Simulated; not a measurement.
# CrB2 (P6/mmm): the equilibrium volume, part 2 of 4

At what volume is CrB2 (P6/mmm) free of pressure?

DFT r²SCAN, scalar-relativistic, plane waves, PAW (the target; the first runs use scalar-relativistic PBE).

### Step 3. First run at r²SCAN

Input file input.yaml:

```yaml
crystal:
  lattice:
    - [2.9589247412, 0.0, 0.0]
    - [-1.4794623706, 2.5625039937, 0.0]
    - [0.0, 0.0, 3.0264598579]
  atoms:
    - { symbol: Cr, position: [0.0, 0.0, 0.0], spin: 2.0 }
    - { symbol: B, position: [0.3333333333, 0.6666666667, 0.5] }
    - { symbol: B, position: [0.6666666667, 0.3333333333, 0.5] }
basis:
  ecutwfc: 500
  ecutrho_ratio: 4
kpoints:
  mp_grid: { grid: [14, 14, 12] }
hamiltonian:
  xc: r2scan
scf:
  occupations: { method: gaussian, width: 0.05 }
output:
  forces: true
  stress: true
  eigenvalues: true
  populations: true
magnetization:
  spin_polarized: true
relax:
  f_tol: 0.02
  max_steps: 40
  cell: { stress_tol: 0.2, fix: [volume] }
```

Started as:

```
$ dft run input.yaml --threads 4 --pin off --max-ram 7168MiB --backend cpu --events-out ev --progress --plain --runs-dir out
```

The log of the run:

```text
Warning: RAYON_NUM_THREADS=4 ignored (pool sized by the plan → 4); use --threads N
Engine: dft, aarch64-unknown-linux-gnu
Pseudopotentials: kind: paw
Pseudopotential: Cr, paw, valence charge 14, recommended cutoff 500 eV (meta_gga), Cr.paw
Pseudopotential: B, paw, valence charge 3, recommended cutoff 500 eV (meta_gga), B.paw
Functional definition: r2SCAN
  parameter k0 = 0.174
  parameter k1 = 0.065
  parameter a1 = 4.9479
  exchange = r2scan_x(k0 = k0, k1 = k1, a1 = a1)
  correlation = r2scan_c
Crystal: 3 atoms, lattice volume = 22.947 Å³
Basis set: ecut = 500 eV, 587 PW (Γ), exchange–correlation on 96×96×96 points (64 copies of the dense FFT grid, shifted against one another)
Bands: 15, of which v1, the nominal top of the filled ones, is band 10 counted from 1 (9 counted from 0)
Symmetry: 24 space group operations
Space group: P6/mmm (ITA 191), of the structure as read, at distance tolerance 2.8e-5 Å
Magnetic group: BNS 191.233 (UNI 1463), of the structure as read, at distance tolerance 2.8e-5 Å
k-points: 168 of 2352
Non-local potential: Cr, projectors of the file, l = 0: 3, l = 1: 2, l = 2: 3, l = 3: 1
Non-local potential: B, projectors of the file, l = 0: 2, l = 1: 2, l = 2: 1
PAW form: soft (Blöchl's): semilocal exchange-correlation on the pseudo side does not see the compensation charge
PAW frozen core: Cr, regenerated for the run's functional (the file was generated under x = pbe(κ = 0.804, μ = 0.2195149727645171), c = pbe(β = 0.06672455060314922))
PAW frozen core: B, regenerated for the run's functional (the file was generated under x = pbe(κ = 0.804, μ = 0.2195149727645171), c = pbe(β = 0.06672455060314922))
PAW one-centre angular grid: Cr, 590 points (default); XC on 160 Gauss nodes
PAW one-centre angular grid: B, 302 points (default); XC on 160 Gauss nodes
Initial density: superposition of atomic densities (chi_scale 0.1, normalization cell)
Starting moments: Σ|m| = 2 μB on 1 of 3 sites
Initial wavefunctions: pseudopotential atomic-orbital guess
Functional: x = r2scan, c = r2scan; τ floored in thin density (d = 2e-4 eV/Å³)
SCF iter   1: F=—  HF=-3701.019436 eV  |F-HF|=—  |Δ(HF+E_count)|=         —  Δρ=1.48e-1 (↑1.48e-1 ↓1.07e-1)  dr2=1.90e1  dr2_τ=2.29e-1  dr2_m=1.39e-1  M=1.462 μB ∫|m|=1.501 μB  β_m=1.00  ethr=3.10e-3  ⟨swp⟩=5.0  Hψ=23670  notcnv=0
Mixer restart at iter 1: flushing history
preconditioner: auto → none  [metal: Δε(μ)=0.002 eV  Ē_g=11.019 eV  σ=0.050 eV  W_gap=0.03  n_scr=8 (ndim 8)  ℏωp=26.9 eV  f_vac=0.000  D(μ)=1.62/eV (n_scr^D=20)  sad-step TF]
SCF iter   2: F=—  HF=-3698.059121 eV  |F-HF|=—  |Δ(HF+E_count)|=    2.96e0  Δρ=7.60e-2 (↑5.27e-2 ↓7.60e-2)  dr2=5.57e0  dr2_τ=8.43e-3  dr2_m=6.20e-2  M=1.528 μB ∫|m|=1.609 μB  β_m=0.47  ethr=3.10e-3  ⟨swp⟩=3.0  Hψ=13588  notcnv=0  defer=238  κ⁻¹=1.0e0(r=1)
SCF iter   3: F=—  HF=-3696.372375 eV  |F-HF|=—  |Δ(HF+E_count)|=    1.69e0  Δρ=5.00e-2 (↑5.00e-2 ↓2.35e-2)  dr2=2.18e-1  dr2_τ=1.85e-2  dr2_m=1.91e-1  M=1.618 μB ∫|m|=1.769 μB  β_m=1.00  ethr=3.10e-3  ⟨swp⟩=3.0  Hψ=12817  notcnv=0  defer=237  κ⁻¹=2.8e-2(r=2)
SCF iter   4: F=—  HF=-3696.652170 eV  |F-HF|=—  |Δ(HF+E_count)|=         —  Δρ=2.93e-2 (↑2.93e-2 ↓1.88e-2)  dr2=3.31e-2  dr2_τ=4.62e-3  dr2_m=1.04e-1  M=1.904 μB ∫|m|=2.089 μB  β_m=1.00  ethr=1.09e-3  ⟨swp⟩=2.1  Hψ=12395  notcnv=0  defer=235
Mixer restart at iter 4: flushing history
SCF iter   5: F=—  HF=-3696.714493 eV  |F-HF|=—  |Δ(HF+E_count)|=   6.23e-2  Δρ=1.18e-2 (↑1.18e-2 ↓6.07e-3)  dr2=1.87e-2  dr2_τ=1.07e-3  dr2_m=6.71e-3  M=1.956 μB ∫|m|=2.196 μB  β_m=1.00  ethr=1.65e-4  ⟨swp⟩=2.2  Hψ=9800  notcnv=0  defer=235  κ⁻¹=1.0e0(r=1)
SCF iter   6: F=—  HF=-3696.776640 eV  |F-HF|=—  |Δ(HF+E_count)|=   6.21e-2  Δρ=3.99e-3 (↑3.91e-3 ↓3.99e-3)  dr2=5.40e-3  dr2_τ=2.49e-4  dr2_m=1.58e-5  M=1.972 μB ∫|m|=2.246 μB  β_m=1.00  ethr=9.33e-5  ⟨swp⟩=2.6  Hψ=9614  notcnv=0  defer=236  κ⁻¹=3.8e-2(r=2)
SCF iter   7: F=—  HF=-3696.827946 eV  |F-HF|=—  |Δ(HF+E_count)|=   5.13e-2  Δρ=1.62e-3 (↑1.62e-3 ↓1.36e-3)  dr2=1.58e-3  dr2_τ=1.90e-5  dr2_m=2.18e-5  M=1.972 μB ∫|m|=2.258 μB  β_m=1.00  ethr=2.70e-5  ⟨swp⟩=2.0  Hψ=10704  notcnv=0  defer=262  κ⁻¹=6.8e-3(r=3)
SCF iter   8: F=—  HF=-3696.833410 eV  |F-HF|=—  |Δ(HF+E_count)|=   5.46e-3  Δρ=9.94e-4 (↑9.31e-4 ↓9.94e-4)  dr2=8.24e-4  dr2_τ=6.77e-6  dr2_m=1.05e-5  M=1.971 μB ∫|m|=2.257 μB  β_m=1.00  ethr=7.91e-6  ⟨swp⟩=2.4  Hψ=8989  notcnv=0  defer=265  κ⁻¹=4.3e-4(r=4)
SCF iter   9: F=—  HF=-3696.836951 eV  |F-HF|=—  |Δ(HF+E_count)|=   3.54e-3  Δρ=6.03e-4 (↑6.03e-4 ↓2.11e-4)  dr2=1.23e-4  dr2_τ=1.45e-6  dr2_m=1.35e-5  M=1.969 μB ∫|m|=2.247 μB  β_m=1.00  ethr=4.12e-6  ⟨swp⟩=2.0  Hψ=8865  notcnv=0  defer=265  κ⁻¹=2.6e-5(r=5)
SCF iter  10: F=—  HF=-3696.837381 eV  |F-HF|=—  |Δ(HF+E_count)|=   4.30e-4  Δρ=1.96e-4 (↑1.96e-4 ↓9.57e-5)  dr2=1.52e-5  dr2_τ=1.83e-7  dr2_m=1.32e-6  M=1.970 μB ∫|m|=2.248 μB  β_m=1.00  ethr=6.15e-7  ⟨swp⟩=2.0  Hψ=7863  notcnv=0  defer=262  κ⁻¹=1.9e-5(r=6)
SCF iter  11: F=—  HF=-3696.837414 eV  |F-HF|=—  |Δ(HF+E_count)|=   3.23e-5  Δρ=3.79e-5 (↑2.63e-5 ↓3.79e-5)  dr2=4.55e-7  dr2_τ=1.24e-8  dr2_m=6.05e-8  M=1.970 μB ∫|m|=2.250 μB  β_m=1.00  ethr=7.60e-8  ⟨swp⟩=2.2  Hψ=7734  notcnv=0  defer=262  κ⁻¹=2.8e-6(r=7)
SCF iter  12: F=—  HF=-3696.837415 eV  |F-HF|=—  |Δ(HF+E_count)|=   9.87e-7  Δρ=1.30e-5 (↑1.30e-5 ↓1.05e-5)  dr2=7.58e-8  dr2_τ=1.53e-9  dr2_m=4.28e-9  M=1.970 μB ∫|m|=2.250 μB  β_m=1.00  ethr=2.28e-9  ⟨swp⟩=2.0  Hψ=8407  notcnv=0  defer=262  κ⁻¹=7.6e-7(r=8)
SCF iter  13: F=—  HF=-3696.837415 eV  |F-HF|=—  |Δ(HF+E_count)|=   1.98e-7  Δρ=3.89e-6 (↑3.79e-6 ↓3.89e-6)  dr2=6.01e-9  dr2_τ=1.49e-10  dr2_m=6.19e-10  M=1.970 μB ∫|m|=2.250 μB  β_m=1.00  ethr=3.79e-10  ⟨swp⟩=2.0  Hψ=8196  notcnv=0  defer=262  κ⁻¹=1.5e-6(r=8)
SCF iter  14: F=-3696.837415 eV  HF=-3696.837415 eV  |F-HF|=1.26e-9  |Δ(HF+E_count)|=   2.20e-8  Δρ=2.40e-6 (↑2.40e-6 ↓2.10e-6)  dr2=4.53e-9  dr2_τ=2.48e-11  dr2_m=8.97e-11  M=1.970 μB ∫|m|=2.250 μB  ethr=3.00e-11  ⟨swp⟩=3.8  Hψ=19201  notcnv=0
SCF 1 converged in 14 iterations: F = -3696.837415 eV  dr2 = 4.53e-9
relax step   1: F+E_penalty+E_count = -3696.83741489 eV  Δ(F+E_penalty+E_count) = +0.000e0 eV  max|allowed force component| = 1.789e-16 eV/Å  Δτ_max = 0.0000 Å  P = +6.362 GPa  Ω = 22.947 Å³  fix = [volume]  reactions: volume +6.362 GPa  (14 SCF iters, dr2 threshold 1.00e-7 eV, accepted)
Initial density: handed on by an earlier stage of this run
Starting moments: Σ|m| = 2 μB on 1 of 3 sites; this step starts from the density that it was given
Initial wavefunctions: those handed on with the density
iter 1 solved again at ethr=4.89e-8 eV; its pass at ethr=3.10e-3 eV (dr2=9.78e-6 eV) is discarded
SCF iter   1: F=—  HF=-3696.837560 eV  |F-HF|=—  |Δ(HF+E_count)|=         —  Δρ=1.82e-4 (↑1.82e-4 ↓1.43e-4)  dr2=1.18e-5  dr2_τ=1.81e-5  dr2_m=1.92e-6  M=1.970 μB ∫|m|=2.250 μB  β_m=1.00  ethr=4.89e-8  ⟨swp⟩=2.6  Hψ=29780  notcnv=0
preconditioner: auto → none  [metal: Δε(μ)=0.010 eV  Ē_g=9.937 eV  σ=0.050 eV  W_gap=0.11  n_scr=2 (ndim 8)  ℏωp=26.9 eV  f_vac=0.000  D(μ)=1.07/eV (n_scr^D=8)]
SCF iter   2: F=—  HF=-3696.837615 eV  |F-HF|=—  |Δ(HF+E_count)|=   5.55e-5  Δρ=8.40e-5 (↑8.40e-5 ↓8.02e-5)  dr2=3.29e-6  dr2_τ=5.86e-8  dr2_m=2.98e-8  M=1.970 μB ∫|m|=2.249 μB  β_m=1.00  ethr=4.89e-8  ⟨swp⟩=2.0  Hψ=8421  notcnv=0  κ⁻¹=1.0e0(r=1)
SCF iter   3: F=—  HF=-3696.837619 eV  |F-HF|=—  |Δ(HF+E_count)|=   3.28e-6  Δρ=5.25e-5 (↑5.25e-5 ↓5.21e-5)  dr2=1.55e-6  dr2_τ=2.56e-8  dr2_m=1.41e-8  M=1.970 μB ∫|m|=2.249 μB  β_m=1.00  ethr=1.65e-8  ⟨swp⟩=1.5  Hψ=6626  notcnv=0  κ⁻¹=4.2e-2(r=2)
SCF iter   4: F=—  HF=-3696.837622 eV  |F-HF|=—  |Δ(HF+E_count)|=   3.32e-6  Δρ=3.05e-5 (↑2.93e-5 ↓3.05e-5)  dr2=6.26e-7  dr2_τ=6.50e-9  dr2_m=1.45e-9  M=1.970 μB ∫|m|=2.249 μB  β_m=1.00  ethr=7.73e-9  ⟨swp⟩=2.2  Hψ=6598  notcnv=0  κ⁻¹=6.8e-3(r=3)
SCF iter   5: F=—  HF=-3696.837624 eV  |F-HF|=—  |Δ(HF+E_count)|=   2.41e-6  Δρ=9.84e-6 (↑7.59e-6 ↓9.84e-6)  dr2=5.40e-8  dr2_τ=4.66e-10  dr2_m=2.18e-9  M=1.970 μB ∫|m|=2.249 μB  β_m=1.00  ethr=3.13e-9  ⟨swp⟩=2.1  Hψ=7899  notcnv=0  κ⁻¹=1.2e-3(r=4)
SCF iter   6: F=—  HF=-3696.837625 eV  |F-HF|=—  |Δ(HF+E_count)|=   4.24e-7  Δρ=4.94e-6 (↑4.94e-6 ↓4.63e-6)  dr2=1.74e-8  dr2_τ=2.23e-10  dr2_m=5.68e-11  M=1.970 μB ∫|m|=2.249 μB  β_m=1.00  ethr=2.70e-10  ⟨swp⟩=2.3  Hψ=8172  notcnv=0  κ⁻¹=4.9e-5(r=5)
SCF iter   7: F=-3696.837625 eV  HF=-3696.837625 eV  |F-HF|=1.45e-7  |Δ(HF+E_count)|=   2.82e-7  Δρ=1.58e-5 (↑1.58e-5 ↓8.09e-6)  dr2=1.74e-7  dr2_τ=8.85e-10  dr2_m=3.73e-9  M=1.970 μB ∫|m|=2.249 μB  ethr=8.71e-11  ⟨swp⟩=1.5  Hψ=15252  notcnv=0
SCF 2 converged in 7 iterations: F = -3696.837625 eV  dr2 = 1.74e-7
relax step   2: F+E_penalty+E_count = -3696.83762490 eV  Δ(F+E_penalty+E_count) = -2.100e-4 eV  max|allowed force component| = 5.181e-16 eV/Å  Δτ_max = 0.0000 Å  P = +6.228 GPa  Ω = 22.947 Å³  energy of the carried Pulay correction = +2.513e-6 eV  fix = [volume]  reactions: volume +6.228 GPa  (7 SCF iters, dr2 threshold 3.00e-7 eV, accepted)
Initial wavefunctions: pseudopotential atomic-orbital guess (no wavefunctions were taken with the density)
iter 1 solved again at ethr=3.88e-9 eV; its pass at ethr=3.10e-3 eV (dr2=7.75e-7 eV) is discarded
SCF iter   1: F=—  HF=-3696.837619 eV  |F-HF|=—  |Δ(HF+E_count)|=         —  Δρ=5.27e-6 (↑5.27e-6 ↓3.18e-6)  dr2=1.44e-8  dr2_τ=5.51e-10  dr2_m=4.57e-10  M=1.970 μB ∫|m|=2.249 μB  β_m=1.00  ethr=3.88e-9  ⟨swp⟩=4.0  Hψ=40234  notcnv=0
preconditioner: auto → none  [metal: Δε(μ)=0.010 eV  Ē_g=9.937 eV  σ=0.050 eV  W_gap=0.12  n_scr=2 (ndim 8)  ℏωp=26.9 eV  f_vac=0.000  D(μ)=1.07/eV (n_scr^D=8)]
SCF iter   2: F=—  HF=-3696.837619 eV  |F-HF|=—  |Δ(HF+E_count)|=   8.41e-8  Δρ=3.37e-6 (↑3.37e-6 ↓2.22e-6)  dr2=2.15e-9  dr2_τ=2.33e-10  dr2_m=1.90e-10  M=1.970 μB ∫|m|=2.249 μB  β_m=1.00  ethr=7.20e-11  ⟨swp⟩=2.7  Hψ=7988  notcnv=0  κ⁻¹=1.0e0(r=1)
SCF iter   3: F=—  HF=-3696.837619 eV  |F-HF|=—  |Δ(HF+E_count)|=   2.89e-9  Δρ=1.63e-6 (↑1.63e-6 ↓1.62e-6)  dr2=8.36e-10  dr2_τ=8.51e-11  dr2_m=7.20e-12  M=1.970 μB ∫|m|=2.249 μB  β_m=1.00  ethr=1.07e-11  ⟨swp⟩=2.5  Hψ=7265  notcnv=0  κ⁻¹=9.1e-3(r=2)
SCF iter   4: F=—  HF=-3696.837619 eV  |F-HF|=—  |Δ(HF+E_count)|=   1.09e-8  Δρ=1.52e-6 (↑1.52e-6 ↓1.22e-6)  dr2=1.99e-9  dr2_τ=2.17e-11  dr2_m=8.30e-12  M=1.970 μB ∫|m|=2.249 μB  β_m=1.00  ethr=4.18e-12  ⟨swp⟩=2.3  Hψ=7824  notcnv=0  κ⁻¹=3.8e-3(r=3)
SCF iter   5: F=—  HF=-3696.837619 eV  |F-HF|=—  |Δ(HF+E_count)|=   8.28e-9  Δρ=1.29e-6 (↑1.29e-6 ↓1.15e-6)  dr2=1.78e-9  dr2_τ=7.74e-12  dr2_m=2.65e-12  M=1.970 μB ∫|m|=2.249 μB  β_m=1.00  ethr=4.18e-12  ⟨swp⟩=2.2  Hψ=7869  notcnv=0  κ⁻¹=5.9e-4(r=4)
SCF iter   6: F=—  HF=-3696.837619 eV  |F-HF|=—  |Δ(HF+E_count)|=   5.80e-9  Δρ=2.84e-7 (↑2.80e-7 ↓2.84e-7)  dr2=3.83e-11  dr2_τ=2.77e-12  dr2_m=1.25e-13  M=1.970 μB ∫|m|=2.249 μB  β_m=1.00  ethr=4.18e-12  ⟨swp⟩=2.3  Hψ=8555  notcnv=0  κ⁻¹=3.8e-5(r=5)
SCF iter   7: F=—  HF=-3696.837619 eV  |F-HF|=—  |Δ(HF+E_count)|=  1.03e-10  Δρ=1.80e-7 (↑1.80e-7 ↓1.14e-7)  dr2=2.00e-11  dr2_τ=3.62e-13  dr2_m=4.13e-13  M=1.970 μB ∫|m|=2.249 μB  β_m=1.00  ethr=1.00e-12  ⟨swp⟩=1.0  Hψ=5043  notcnv=0  κ⁻¹=9.4e-6(r=6)
SCF iter   8: F=-3696.837619 eV  HF=-3696.837619 eV  |F-HF|=3.05e-11  |Δ(HF+E_count)|=  9.87e-11  Δρ=2.60e-7 (↑2.60e-7 ↓1.24e-7)  dr2=3.91e-11  dr2_τ=3.44e-13  dr2_m=1.10e-12  M=1.970 μB ∫|m|=2.249 μB  ethr=1.00e-12  ⟨swp⟩=2.0  Hψ=14072  notcnv=0
SCF 3 converged in 8 iterations: F = -3696.837619 eV  dr2 = 3.91e-11
relax step   3: F+E_penalty+E_count = -3696.83761884 eV  Δ(F+E_penalty+E_count) = +6.062e-6 eV  max|allowed force component| = 5.366e-16 eV/Å  Δτ_max = 0.0000 Å  P = +6.226 GPa  Ω = 22.947 Å³  fix = [volume]  reactions: volume +6.226 GPa  stress off target by 1.79e-1 GPa on what of the cell is left free  SCF on the basis re-selected at this cell (its energy is not comparable with the rows above)  (8 SCF iters)
basis re-selected at this cell: Δ(F+E_penalty+E_count) = +6.062e-6 eV, ΔP = -0.002 GPa vs the last step (what re-selecting the basis moved, of the pressure what is left beyond the Pulay correction that the steps carried, after the strain that the cell walked since its last selection, with what the two solves' SCF thresholds leave and, on support functions, any second-order correction that the steps lacked; it is no measure of the basis error at this ecutwfc). This SCF's stress stands 1.79e-1 GPa from its target on what of the cell is left free (relax.cell.stress_tol is 2.00e-1 GPa) and its largest allowed force component is 5.37e-16 eV/Å (relax.f_tol is 2.00e-2 eV/Å): within both
SCF converged after 8 iterations
Stability not checked: this state was not tested for a lower state beside it, because the mixer in use, unlike msr1, does not test its closes by its own steps (another_mixer; see scf.mixing.algorithm and scf.lower_state_search)
Magnetization: 1.9699 μB (10.9849 up, 9.0151 down)
Absolute magnetization: 2.2494 μB (∫|ρ↑−ρ↓|, with the PAW one-centre terms)
Spin contamination: 0.0565 ħ² per cell (⟨S²⟩ above its minimum at these occupations)
Per-site moments (μB) at R_I (Å): [(1.9356143238622125, 0.9411275635775287), (-0.03858181410362074, 0.7053158183732459), (-0.03858181410362083, 0.7053158183732459)]
Free energy (F): -3696.837619 eV
Harris-Foulkes:  -3696.837619 eV  (|F-HF|=3.05e-11)
Internal energy: -3696.836280 eV  (E = F + TS)
E sigma→0 (E₀):  -3696.836950 eV
Entropy (-TS):   -0.001339 eV (-0.446 meV/atom)
Fermi energy:    16.681492 eV
--- Per-component energies (eV) ---
  E_band       = -148.906623
  E_kinetic    = 447.445576
  E_local      = -1447.475460  (includes V_loc(G=0)·N_el)
  E_nonlocal   = 103.728829
  E_hartree    = 636.309727
  E_xc         = -202.467775
  E_vxc        = -285.582691  (∫ρ·V_xc dr)
  E_paw        = -1365.253023  (= ΣΔE_a)
  E_vpaw       = -256.185756  (= ΣTr[D̂ρ^β])
  E_aug_tail   = 0.000227  (compensation charges beyond the density's cutoff)
  E_vtau       = 16.543490  (kinetic-family band-sum trace: ∫τ·v_τ [+ j·A + Jᵃ·Aᵃ] dr)
  E_ewald      = -1868.815169
  E_core_change = -0.309211  (= ΣΔE_core)
  E_smearing   = -0.001339  (= −TS)
  E_closure    = 0.000000  (closes the sum)
  Σ components = -3696.837619   (vs F -3696.837619, Δ=0.00e0)
--- Forces (eV/Å), atoms counted from 1 ---
  atom   1  Cr     0.00000000    -0.00000000     0.00000000
  atom   2  B      0.00000000    -0.00000000     0.00000000
  atom   3  B      0.00000000     0.00000000     0.00000000
  max |Σ_I F_I| component: 1.11e-16 eV/Å
--- Stress (GPa, compression-positive) ---
        6.315593       0.000000       0.000000
        0.000000       6.315593       0.000000
        0.000000       0.000000       6.047434
  P = ⅓ Tr σ = 6.2262 GPa (62.262 kbar)
--- Band table (eV; the first three rows and the last of 336) ---
  k-point 0 ↑: bands = ["-59.0301", "-29.2428", "-29.1122", "-29.1122", "1.1282", "12.4430", "12.5216", "12.5216", "14.1585", "16.2948", "16.2948", "19.0209", "19.0209", "22.3038", "22.3038"]
  k-point 1 ↑: bands = ["-59.0295", "-29.2506", "-29.1115", "-29.1115", "1.2328", "12.0268", "12.6024", "12.6024", "14.3119", "16.1277", "16.1277", "18.8767", "18.8767", "22.6061", "22.6061"]
  k-point 2 ↑: bands = ["-59.0279", "-29.2719", "-29.1096", "-29.1096", "1.5389", "11.0561", "12.8416", "12.8416", "14.6125", "15.7282", "15.7282", "18.4667", "18.4667", "23.3989", "23.3989"]
  k-point 167 ↓: bands = ["-56.2275", "-26.5827", "-26.4470", "-26.4160", "6.7633", "7.4220", "9.8320", "12.3953", "12.6419", "19.7329", "20.5217", "20.5410", "20.7105", "21.2822", "23.6276"]
--- Relaxed structure (2 steps of the walk, 2 accepted, 1 SCFs on fresh bases) ---
  F+E_penalty+E_count = -3696.83761884 eV   max|allowed force component| = 5.366e-16 eV/Å   (the final SCF, on the basis selected at the relaxed cell)
  cell:  # Å, volume = 22.9474 Å³
    - [2.9615583825563245, 0.0, 0.0]
    - [-1.4807791912781623, 2.56478479408453, 0.0]
    - [0.0, 0.0, 3.021079537881865]
  atoms:
    - { symbol: Cr, position: [-6.7800880417641105e-37, 0.0, 0.0] }
    - { symbol: B, position: [0.3333333333333333, 0.6666666666666666, 0.49999999999999994] }
    - { symbol: B, position: [0.6666666666666666, 0.3333333333333333, 0.49999999999999994] }
--- Löwdin populations: 3 sites ---
  site symbol       q [e]    m [muB]
     0     Cr     13.2154     2.1422
     1      B      3.3698    -0.0845
     2      B      3.3698    -0.0845
  spilling = 0.002245 (of n_electrons = 20.000000)
```

It took 17 s on 4 threads of Arm Neoverse V1, shared host; peak memory 0.51 GiB.

Step by step:

```csv
step,energy from step 1 (meV/atom),largest force component (eV/Å),pressure (GPa),volume (Å³/atom)
1,0.0,0.000,6.36,7.649
2,-0.1,0.000,6.23,7.649
3,-0.1,0.000,6.23,7.649
```

Step 1 is the start. Step 3 repeats the geometry before it on a plane-wave basis chosen anew for the final cell, which leaves the energy as it was. The run keeps the 24 symmetry operations that it found, so it can't reach a distortion that breaks them.

This gives: volume 7.649 Å³/atom, pressure 6.23 GPa, a metal on this mesh, moments in the atoms' spheres Cr 1.94 μB.

(Part 2 of 4 ends here.)
